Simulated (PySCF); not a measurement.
**From one method to the next for LiSb (triplet)**

Aim: see what other levels and later steps give for LiSb (triplet).

Method: method and basis as typed in the scripts; program: PySCF 2.14.0.

4 further runs of the same task are left out: 2 for a known fault of the program, 2 that didn't finish.

## 1. The starting structure

LiSb (triplet): 2 atoms, charge 0, spin multiplicity 3.

Bond lengths: Li1–Sb2 2.517 Å.

## 2. The run that the others are compared with

File input.py:

```python
from pyscf import gto, scf, mp

mol = gto.M(
    atom='Li 0 0 0; Sb 0 0 2.517',
    basis='def2-svpd',
    ecp={'Sb': 'def2-svpd'},
    charge=0,
    spin=2,
    symmetry=True,
    verbose=4,
)
mf = scf.UHF(mol)
mf.kernel()
mp.MP2(mf, frozen=4).kernel()
mf.dip_moment()
print('orbital energies (hartree):', [e[max(0, n-3):n+3].round(4) for e, n in zip(mf.mo_energy, mol.nelec)])
```

Command:

```
$ OMP_NUM_THREADS=1 python input.py
```

Standard output (excerpt; [...] marks lines left out):

```text
[lines on the frontier levels of each cycle are left out]
PySCF version 2.14.0

[INPUT] verbose = 4
[INPUT] num. atoms = 2
[INPUT] num. electrons = 26
[INPUT] charge = 0
[INPUT] spin (= nelec alpha-beta = 2S) = 2
[INPUT] symmetry True subgroup None
[INPUT] Mole.unit = angstrom
[INPUT] Symbol           X                Y                Z      unit          X                Y                Z       unit  Magmom
[INPUT]  1 Li     0.000000000000   0.000000000000   0.000000000000 AA    0.000000000000   0.000000000000   0.000000000000 Bohr   0.0
[INPUT]  2 Sb     0.000000000000   0.000000000000   2.517000000000 AA    0.000000000000   0.000000000000   4.756440655530 Bohr   0.0

nuclear repulsion = 14.5066458297497
point group symmetry = Coov
symmetry origin: [0.         0.         4.49219395]
symmetry axis x: [1. 0. 0.]
symmetry axis y: [0. 1. 0.]
symmetry axis z: [0. 0. 1.]
num. orbitals of irrep A1 = 18
num. orbitals of irrep E1x = 10
num. orbitals of irrep E1y = 10
num. orbitals of irrep E2x = 3
num. orbitals of irrep E2y = 3
number of shells = 18
number of NR pGTOs = 86
number of NR cGTOs = 44
basis = def2-svpd
ecp = {'Sb': 'def2-svpd'}

******** <class 'pyscf.scf.uhf_symm.SymAdaptedUHF'> ********
method = SymAdaptedUHF
initial guess = minao
damping factor = 0
level_shift factor = 0
DIIS = <class 'pyscf.scf.diis.CDIIS'>
diis_start_cycle = 1
diis_space = 8
diis_damp = 0
SCF conv_tol = 1e-09
SCF conv_tol_grad = None
SCF max_cycles = 50
direct_scf = True
direct_scf_tol = 1e-13
number electrons alpha = 14  beta = 12
Freeze 0 electrons in irreps []
    26 free electrons in irreps A1 E1x E1y E2x E2y
Set gradient conv threshold to 3.16228e-05
init E= -220.630667131514

cycle= 1 E= -246.098051529556  delta_E= -25.5  |g|= 1.14  |ddm|= 6.76
cycle= 2 E= -246.632444057323  delta_E= -0.534  |g|= 0.457  |ddm|= 3.56
cycle= 3 E= -246.717005029716  delta_E= -0.0846  |g|= 0.0385  |ddm|= 0.707
cycle= 4 E= -246.719482964632  delta_E= -0.00248  |g|= 0.012  |ddm|= 0.129
cycle= 5 E= -246.720059639845  delta_E= -0.000577  |g|= 0.00487  |ddm|= 0.0611
cycle= 6 E= -246.720201683941  delta_E= -0.000142  |g|= 0.00279  |ddm|= 0.0276
cycle= 7 E= -246.720272721003  delta_E= -7.1e-05  |g|= 0.00151  |ddm|= 0.0295
cycle= 8 E= -246.72029509876  delta_E= -2.24e-05  |g|= 0.000724  |ddm|= 0.0208
cycle= 9 E= -246.720300098027  delta_E= -5e-06  |g|= 0.000193  |ddm|= 0.0114
cycle= 10 E= -246.720300317001  delta_E= -2.19e-07  |g|= 4.87e-05  |ddm|= 0.00203
cycle= 11 E= -246.720300325452  delta_E= -8.45e-09  |g|= 1.87e-05  |ddm|= 0.000339
cycle= 12 E= -246.720300326801  delta_E= -1.35e-09  |g|= 3.97e-06  |ddm|= 0.000131
cycle= 13 E= -246.720300326846  delta_E= -4.51e-11  |g|= 1.45e-06  |ddm|= 2.01e-05
Extra cycle  E= -246.720300326853  delta_E= -6.42e-12  |g|= 7.81e-07  |ddm|= 5.31e-06
converged SCF energy = -246.720300326853  <S^2> = 2.0137656  2S+1 = 3.0091631

******** <class 'pyscf.mp.ump2.UMP2'> ********
nocc = (np.int64(10), np.int64(8)), nmo = (40, 40)
frozen orbitals 4
E(UMP2) = -246.809551352224  E_corr = -0.0892510253715155
E(SCS-UMP2) = -246.80477613782  E_corr = -0.0844758109678089
E_corr(same-spin) = -0.0261062532438573
E_corr(oppo-spin) = -0.0631447721276582
Dipole moment(X, Y, Z, Debye):  0.00000,  0.00000, -7.03380
orbital energies (hartree): [array([-0.2783, -0.2783, -0.2649, -0.0078,  0.0455,  0.0455]), array([-1.5419, -0.5142, -0.2315, -0.0068,  0.0227,  0.0227])]
```

It took 0.89 s on 1 thread of Arm Neoverse V2, shared host; peak memory 0.12 GiB.

In short: E(SCF) = -246.720300 Eh, 13 cycles, E(MP2) − E(SCF) = -0.08925 Eh, ⟨S²⟩ = 2.014, μ = 7.03 D (of the SCF density).

The bond length is a typed value, not an optimised one. The triplet is typed in the script; nothing here shows that it is the ground state.

## 3. Blyp (UKS)

Variant 1 changes functional: none (Hartree–Fock) → blyp; SCF type: UHF → UKS; step after the SCF: mp2 → analyze.

Edit input.py of step 2 so:

```diff
@@ -1,2 +1,2 @@
-from pyscf import gto, scf, mp
+from pyscf import gto, dft
 
@@ -11,5 +11,5 @@
 )
-mf = scf.UHF(mol)
+mf = dft.UKS(mol, xc='blyp')
 mf.kernel()
-mp.MP2(mf, frozen=4).kernel()
+mf.mulliken_pop()
 mf.dip_moment()
```

Command:

```
$ OMP_NUM_THREADS=1 python input.py
```

Standard output:

```text
[lines on the frontier levels of each cycle are left out]
PySCF version 2.14.0

[INPUT] verbose = 4
[INPUT] num. atoms = 2
[INPUT] num. electrons = 26
[INPUT] charge = 0
[INPUT] spin (= nelec alpha-beta = 2S) = 2
[INPUT] symmetry True subgroup None
[INPUT] Mole.unit = angstrom
[INPUT] Symbol           X                Y                Z      unit          X                Y                Z       unit  Magmom
[INPUT]  1 Li     0.000000000000   0.000000000000   0.000000000000 AA    0.000000000000   0.000000000000   0.000000000000 Bohr   0.0
[INPUT]  2 Sb     0.000000000000   0.000000000000   2.517000000000 AA    0.000000000000   0.000000000000   4.756440655530 Bohr   0.0

nuclear repulsion = 14.5066458297497
point group symmetry = Coov
symmetry origin: [0.         0.         4.49219395]
symmetry axis x: [1. 0. 0.]
symmetry axis y: [0. 1. 0.]
symmetry axis z: [0. 0. 1.]
num. orbitals of irrep A1 = 18
num. orbitals of irrep E1x = 10
num. orbitals of irrep E1y = 10
num. orbitals of irrep E2x = 3
num. orbitals of irrep E2y = 3
number of shells = 18
number of NR pGTOs = 86
number of NR cGTOs = 44
basis = def2-svpd
ecp = {'Sb': 'def2-svpd'}

******** <class 'pyscf.dft.uks_symm.SymAdaptedUKS'> ********
method = SymAdaptedUKS
initial guess = minao
damping factor = 0
level_shift factor = 0
DIIS = <class 'pyscf.scf.diis.CDIIS'>
diis_start_cycle = 1
diis_space = 8
diis_damp = 0
SCF conv_tol = 1e-09
SCF conv_tol_grad = None
SCF max_cycles = 50
direct_scf = True
direct_scf_tol = 1e-13
number electrons alpha = 14  beta = 12
XC library pyscf.dft.libxc version 7.0.0
    S. Lehtola, C. Steigemann, M. J.T. Oliveira, and M. A.L. Marques.,  SoftwareX 7, 1–5 (2018)
XC functionals = blyp
    A. D. Becke.,  Phys. Rev. A 38, 3098 (1988)
    C. Lee, W. Yang, and R. G. Parr.,  Phys. Rev. B 37, 785 (1988)
    B. Miehlich, A. Savin, H. Stoll, and H. Preuss.,  Chem. Phys. Lett. 157, 200 (1989)
radial grids:
    Treutler-Ahlrichs [JCP 102, 346 (1995); DOI:10.1063/1.469408] (M4) radial grids

becke partition: Becke, JCP 88, 2547 (1988); DOI:10.1063/1.454033
pruning grids: <function nwchem_prune>
grids dens level: 3
symmetrized grids: True
atomic radii adjust function: <function treutler_atomic_radii_adjust>
small_rho_cutoff = 0
Freeze 0 electrons in irreps []
    26 free electrons in irreps A1 E1x E1y E2x E2y
Set gradient conv threshold to 3.16228e-05
tot grids = 35680
init E= -222.678451116619

cycle= 1 E= -246.571652992692  delta_E= -23.9  |g|=  1.7  |ddm|= 8.17
cycle= 2 E= -244.886877212891  delta_E= 1.68  |g|= 1.98  |ddm|= 6.43
cycle= 3 E= -247.557706002215  delta_E= -2.67  |g|= 0.314  |ddm|= 2.74
cycle= 4 E= -247.575465152656  delta_E= -0.0178  |g|=  0.3  |ddm|= 1.65
cycle= 5 E= -247.691413180751  delta_E= -0.116  |g|= 0.0206  |ddm|= 0.868
cycle= 6 E= -247.692165720695  delta_E= -0.000753  |g|= 0.0129  |ddm|= 0.168
cycle= 7 E= -247.692453926247  delta_E= -0.000288  |g|= 0.00245  |ddm|= 0.0495
cycle= 8 E= -247.692461086368  delta_E= -7.16e-06  |g|= 0.000133  |ddm|= 0.00602
cycle= 9 E= -247.692461107427  delta_E= -2.11e-08  |g|= 2.31e-05  |ddm|= 0.000555
cycle= 10 E= -247.692461108175  delta_E= -7.48e-10  |g|= 5.09e-06  |ddm|= 6.77e-05
Extra cycle  E= -247.692461108159  delta_E= 1.6e-11  |g|= 5.75e-06  |ddm|= 2.72e-05
converged SCF energy = -247.692461108159  <S^2> = 2.0044391  2S+1 = 3.0029579
 ** Mulliken pop       alpha | beta **
pop of  0 Li 1s        0.99385 | 0.99414
pop of  0 Li 2s        0.17877 | 0.26942
pop of  0 Li 3s        0.01112 | 0.00761
pop of  0 Li 2px       0.00966 | 0.00000
pop of  0 Li 2py       0.00966 | 0.00000
pop of  0 Li 2pz       0.02411 | 0.02470
pop of  0 Li 3px       0.03037 | 0.00005
pop of  0 Li 3py       0.03037 | 0.00005
pop of  0 Li 3pz       0.02499 | 0.03545
pop of  0 Li 4px       0.02966 | 0.00001
pop of  0 Li 4py       0.02966 | 0.00001
pop of  0 Li 4pz      -0.00628 | -0.01122
pop of  1 Sb 4s        1.05624 | 1.05632
pop of  1 Sb 5s       -0.03702 | -0.03677
pop of  1 Sb 6s        0.68831 | 0.71168
pop of  1 Sb 7s        0.25172 | 0.18523
pop of  1 Sb 8s        0.03888 | 0.07035
pop of  1 Sb 4px       0.48487 | 0.50590
pop of  1 Sb 4py       0.48487 | 0.50590
pop of  1 Sb 4pz       0.48705 | 0.48835
pop of  1 Sb 5px       0.52056 | 0.49414
pop of  1 Sb 5py       0.52056 | 0.49414
pop of  1 Sb 5pz       0.51793 | 0.51649
pop of  1 Sb 6px       0.42482 | -0.00014
pop of  1 Sb 6py       0.42482 | -0.00014
pop of  1 Sb 6pz       0.38565 | 0.36542
pop of  1 Sb 7px       0.49597 | 0.00011
pop of  1 Sb 7py       0.49597 | 0.00011
pop of  1 Sb 7pz       0.37822 | 0.31938
pop of  1 Sb 4dxy      0.97268 | 0.97603
pop of  1 Sb 4dyz      0.97310 | 0.97505
pop of  1 Sb 4dz^2     0.97285 | 0.97454
pop of  1 Sb 4dxz      0.97310 | 0.97505
pop of  1 Sb 4dx2-y2    0.97268 | 0.97603
pop of  1 Sb 5dxy      0.02797 | 0.02448
pop of  1 Sb 5dyz      0.02905 | 0.02551
pop of  1 Sb 5dz^2     0.03142 | 0.02940
pop of  1 Sb 5dxz      0.02905 | 0.02551
pop of  1 Sb 5dx2-y2    0.02797 | 0.02448
pop of  1 Sb 6dxy     -0.00065 | -0.00051
pop of  1 Sb 6dyz      0.00193 | -0.00063
pop of  1 Sb 6dz^2     0.00220 | -0.00049
pop of  1 Sb 6dxz      0.00193 | -0.00063
pop of  1 Sb 6dx2-y2   -0.00065 | -0.00051
In total            14.00000 | 12.00000
 ** Mulliken atomic charges   ( Nelec_alpha | Nelec_beta ) **
charge of  0Li =      0.31385  (     1.36593      1.32022 )
charge of  1Sb =     -0.31385  (    12.63407     10.67978 )
Dipole moment(X, Y, Z, Debye):  0.00000,  0.00000, -5.60158
orbital energies (hartree): [array([-0.1543, -0.1518, -0.1518, -0.0716, -0.0182, -0.0182]), array([-1.1428, -0.4011, -0.1397, -0.1114, -0.1114, -0.0712])]
```

Run time: 2 s. Hardware: 1 thread of Arm Neoverse V2, shared host; peak memory 0.18 GiB.

This run: E(SCF) = -247.692461 Eh, 10 cycles, ⟨S²⟩ = 2.004, μ = 5.60 D.

## 4. TDHF

Variant 2 changes step after the SCF: mp2 → tddft; number of roots: none → 8.

Edit input.py of step 2 so:

```diff
@@ -1,2 +1,2 @@
-from pyscf import gto, scf, mp
+from pyscf import gto, scf, tdscf
 
@@ -13,3 +13,6 @@
 mf.kernel()
-mp.MP2(mf, frozen=4).kernel()
+td = tdscf.TDHF(mf)
+td.nstates = 8
+td.kernel()
+td.analyze(verbose=3)
 mf.dip_moment()
```

Command:

```
$ OMP_NUM_THREADS=1 python input.py
```

Standard output:

```text
[lines on the frontier levels of each cycle are left out]
PySCF version 2.14.0

[INPUT] verbose = 4
[INPUT] num. atoms = 2
[INPUT] num. electrons = 26
[INPUT] charge = 0
[INPUT] spin (= nelec alpha-beta = 2S) = 2
[INPUT] symmetry True subgroup None
[INPUT] Mole.unit = angstrom
[INPUT] Symbol           X                Y                Z      unit          X                Y                Z       unit  Magmom
[INPUT]  1 Li     0.000000000000   0.000000000000   0.000000000000 AA    0.000000000000   0.000000000000   0.000000000000 Bohr   0.0
[INPUT]  2 Sb     0.000000000000   0.000000000000   2.517000000000 AA    0.000000000000   0.000000000000   4.756440655530 Bohr   0.0

nuclear repulsion = 14.5066458297497
point group symmetry = Coov
symmetry origin: [0.         0.         4.49219395]
symmetry axis x: [1. 0. 0.]
symmetry axis y: [0. 1. 0.]
symmetry axis z: [0. 0. 1.]
num. orbitals of irrep A1 = 18
num. orbitals of irrep E1x = 10
num. orbitals of irrep E1y = 10
num. orbitals of irrep E2x = 3
num. orbitals of irrep E2y = 3
number of shells = 18
number of NR pGTOs = 86
number of NR cGTOs = 44
basis = def2-svpd
ecp = {'Sb': 'def2-svpd'}

******** <class 'pyscf.scf.uhf_symm.SymAdaptedUHF'> ********
method = SymAdaptedUHF
initial guess = minao
damping factor = 0
level_shift factor = 0
DIIS = <class 'pyscf.scf.diis.CDIIS'>
diis_start_cycle = 1
diis_space = 8
diis_damp = 0
SCF conv_tol = 1e-09
SCF conv_tol_grad = None
SCF max_cycles = 50
direct_scf = True
direct_scf_tol = 1e-13
number electrons alpha = 14  beta = 12
Freeze 0 electrons in irreps []
    26 free electrons in irreps A1 E1x E1y E2x E2y
Set gradient conv threshold to 3.16228e-05
init E= -220.630667131514

cycle= 1 E= -246.098051529556  delta_E= -25.5  |g|= 1.14  |ddm|= 6.76
cycle= 2 E= -246.632444057323  delta_E= -0.534  |g|= 0.457  |ddm|= 3.56
cycle= 3 E= -246.717005029716  delta_E= -0.0846  |g|= 0.0385  |ddm|= 0.707
cycle= 4 E= -246.719482964632  delta_E= -0.00248  |g|= 0.012  |ddm|= 0.129
cycle= 5 E= -246.720059639845  delta_E= -0.000577  |g|= 0.00487  |ddm|= 0.0611
cycle= 6 E= -246.720201683941  delta_E= -0.000142  |g|= 0.00279  |ddm|= 0.0276
cycle= 7 E= -246.720272721003  delta_E= -7.1e-05  |g|= 0.00151  |ddm|= 0.0295
cycle= 8 E= -246.72029509876  delta_E= -2.24e-05  |g|= 0.000724  |ddm|= 0.0208
cycle= 9 E= -246.720300098027  delta_E= -5e-06  |g|= 0.000193  |ddm|= 0.0114
cycle= 10 E= -246.720300317001  delta_E= -2.19e-07  |g|= 4.87e-05  |ddm|= 0.00203
cycle= 11 E= -246.720300325452  delta_E= -8.45e-09  |g|= 1.87e-05  |ddm|= 0.000339
cycle= 12 E= -246.720300326801  delta_E= -1.35e-09  |g|= 3.97e-06  |ddm|= 0.000131
cycle= 13 E= -246.720300326846  delta_E= -4.51e-11  |g|= 1.45e-06  |ddm|= 2.01e-05
Extra cycle  E= -246.720300326853  delta_E= -6.42e-12  |g|= 7.81e-07  |ddm|= 5.31e-06
converged SCF energy = -246.720300326853  <S^2> = 2.0137656  2S+1 = 3.0091631

******** <class 'pyscf.tdscf.uhf.TDHF'> for <class 'pyscf.scf.uhf_symm.SymAdaptedUHF'> ********
nstates = 8
deg_eia_thresh = 1.000e-03
wfnsym = None
conv_tol = 1e-05
eigh lindep = 1e-12
eigh level_shift = 0
eigh max_cycle = 100

Excitation energies (eV)
[0.93554538 0.93554538 2.08871799 3.23390346 3.50359499 3.50359499
 3.84745463 3.84745463]

** Excitation energies and oscillator strengths **
Excited State   1:  E1y      0.93555 eV   1325.26 nm  f=0.0007
Excited State   2:  E1x      0.93555 eV   1325.26 nm  f=0.0007
Excited State   3:   A1      2.08872 eV    593.59 nm  f=0.0226
Excited State   4:   A1      3.23390 eV    383.39 nm  f=0.1207
Excited State   5:  E1y      3.50359 eV    353.88 nm  f=0.0057
Excited State   6:  E1x      3.50359 eV    353.88 nm  f=0.0057
Excited State   7:  E1y      3.84745 eV    322.25 nm  f=0.0399
Excited State   8:  E1x      3.84745 eV    322.25 nm  f=0.0399
Dipole moment(X, Y, Z, Debye):  0.00000,  0.00000, -7.03380
orbital energies (hartree): [array([-0.2783, -0.2783, -0.2649, -0.0078,  0.0455,  0.0455]), array([-1.5419, -0.5142, -0.2315, -0.0068,  0.0227,  0.0227])]
```

It took 4.8 s on 1 thread of Arm Neoverse V2, shared host.

Result: E(SCF) = -246.720300 Eh (no change), 13 cycles, ⟨S²⟩ = 2.014, μ = 7.03 D, excitations 0.94, 0.94, 2.09, 3.23, 3.50 eV.

Spectrum from the printed roots.

| excitation energy (eV) | relative intensity |
| --- | --- |
| 0.94 | 1 |
| 2.09 | 19 |
| 3.23 | 100 |
| 3.50 | 9 |
| 3.85 | 66 |

## 5. SCF alone

Variant 3 changes step after the SCF: mp2 → none.

Edit input.py of step 2 so:

```diff
@@ -1,2 +1,2 @@
-from pyscf import gto, scf, mp
+from pyscf import gto, scf
 
@@ -13,3 +13,2 @@
 mf.kernel()
-mp.MP2(mf, frozen=4).kernel()
 mf.dip_moment()
```

Command:

```
$ OMP_NUM_THREADS=1 python input.py
```

Standard output:

```text
[lines on the frontier levels of each cycle are left out]
PySCF version 2.14.0

[INPUT] verbose = 4
[INPUT] num. atoms = 2
[INPUT] num. electrons = 26
[INPUT] charge = 0
[INPUT] spin (= nelec alpha-beta = 2S) = 2
[INPUT] symmetry True subgroup None
[INPUT] Mole.unit = angstrom
[INPUT] Symbol           X                Y                Z      unit          X                Y                Z       unit  Magmom
[INPUT]  1 Li     0.000000000000   0.000000000000   0.000000000000 AA    0.000000000000   0.000000000000   0.000000000000 Bohr   0.0
[INPUT]  2 Sb     0.000000000000   0.000000000000   2.517000000000 AA    0.000000000000   0.000000000000   4.756440655530 Bohr   0.0

nuclear repulsion = 14.5066458297497
point group symmetry = Coov
symmetry origin: [0.         0.         4.49219395]
symmetry axis x: [1. 0. 0.]
symmetry axis y: [0. 1. 0.]
symmetry axis z: [0. 0. 1.]
num. orbitals of irrep A1 = 18
num. orbitals of irrep E1x = 10
num. orbitals of irrep E1y = 10
num. orbitals of irrep E2x = 3
num. orbitals of irrep E2y = 3
number of shells = 18
number of NR pGTOs = 86
number of NR cGTOs = 44
basis = def2-svpd
ecp = {'Sb': 'def2-svpd'}

******** <class 'pyscf.scf.uhf_symm.SymAdaptedUHF'> ********
method = SymAdaptedUHF
initial guess = minao
damping factor = 0
level_shift factor = 0
DIIS = <class 'pyscf.scf.diis.CDIIS'>
diis_start_cycle = 1
diis_space = 8
diis_damp = 0
SCF conv_tol = 1e-09
SCF conv_tol_grad = None
SCF max_cycles = 50
direct_scf = True
direct_scf_tol = 1e-13
number electrons alpha = 14  beta = 12
Freeze 0 electrons in irreps []
    26 free electrons in irreps A1 E1x E1y E2x E2y
Set gradient conv threshold to 3.16228e-05
init E= -220.630667131514

cycle= 1 E= -246.098051529556  delta_E= -25.5  |g|= 1.14  |ddm|= 6.76
cycle= 2 E= -246.632444057323  delta_E= -0.534  |g|= 0.457  |ddm|= 3.56
cycle= 3 E= -246.717005029716  delta_E= -0.0846  |g|= 0.0385  |ddm|= 0.707
cycle= 4 E= -246.719482964632  delta_E= -0.00248  |g|= 0.012  |ddm|= 0.129
cycle= 5 E= -246.720059639845  delta_E= -0.000577  |g|= 0.00487  |ddm|= 0.0611
cycle= 6 E= -246.720201683941  delta_E= -0.000142  |g|= 0.00279  |ddm|= 0.0276
cycle= 7 E= -246.720272721003  delta_E= -7.1e-05  |g|= 0.00151  |ddm|= 0.0295
cycle= 8 E= -246.72029509876  delta_E= -2.24e-05  |g|= 0.000724  |ddm|= 0.0208
cycle= 9 E= -246.720300098027  delta_E= -5e-06  |g|= 0.000193  |ddm|= 0.0114
cycle= 10 E= -246.720300317001  delta_E= -2.19e-07  |g|= 4.87e-05  |ddm|= 0.00203
cycle= 11 E= -246.720300325452  delta_E= -8.45e-09  |g|= 1.87e-05  |ddm|= 0.000339
cycle= 12 E= -246.720300326801  delta_E= -1.35e-09  |g|= 3.97e-06  |ddm|= 0.000131
cycle= 13 E= -246.720300326846  delta_E= -4.51e-11  |g|= 1.45e-06  |ddm|= 2.01e-05
Extra cycle  E= -246.720300326853  delta_E= -6.42e-12  |g|= 7.81e-07  |ddm|= 5.31e-06
converged SCF energy = -246.720300326853  <S^2> = 2.0137656  2S+1 = 3.0091631
Dipole moment(X, Y, Z, Debye):  0.00000,  0.00000, -7.03380
orbital energies (hartree): [array([-0.2783, -0.2783, -0.2649, -0.0078,  0.0455,  0.0455]), array([-1.5419, -0.5142, -0.2315, -0.0068,  0.0227,  0.0227])]
```

Wall time 0.69 s (1 thread of Arm Neoverse V2, shared host).

This run: E(SCF) = -246.720300 Eh (no change), 13 cycles, ⟨S²⟩ = 2.014, μ = 7.03 D.

[end of part 1 of 2]
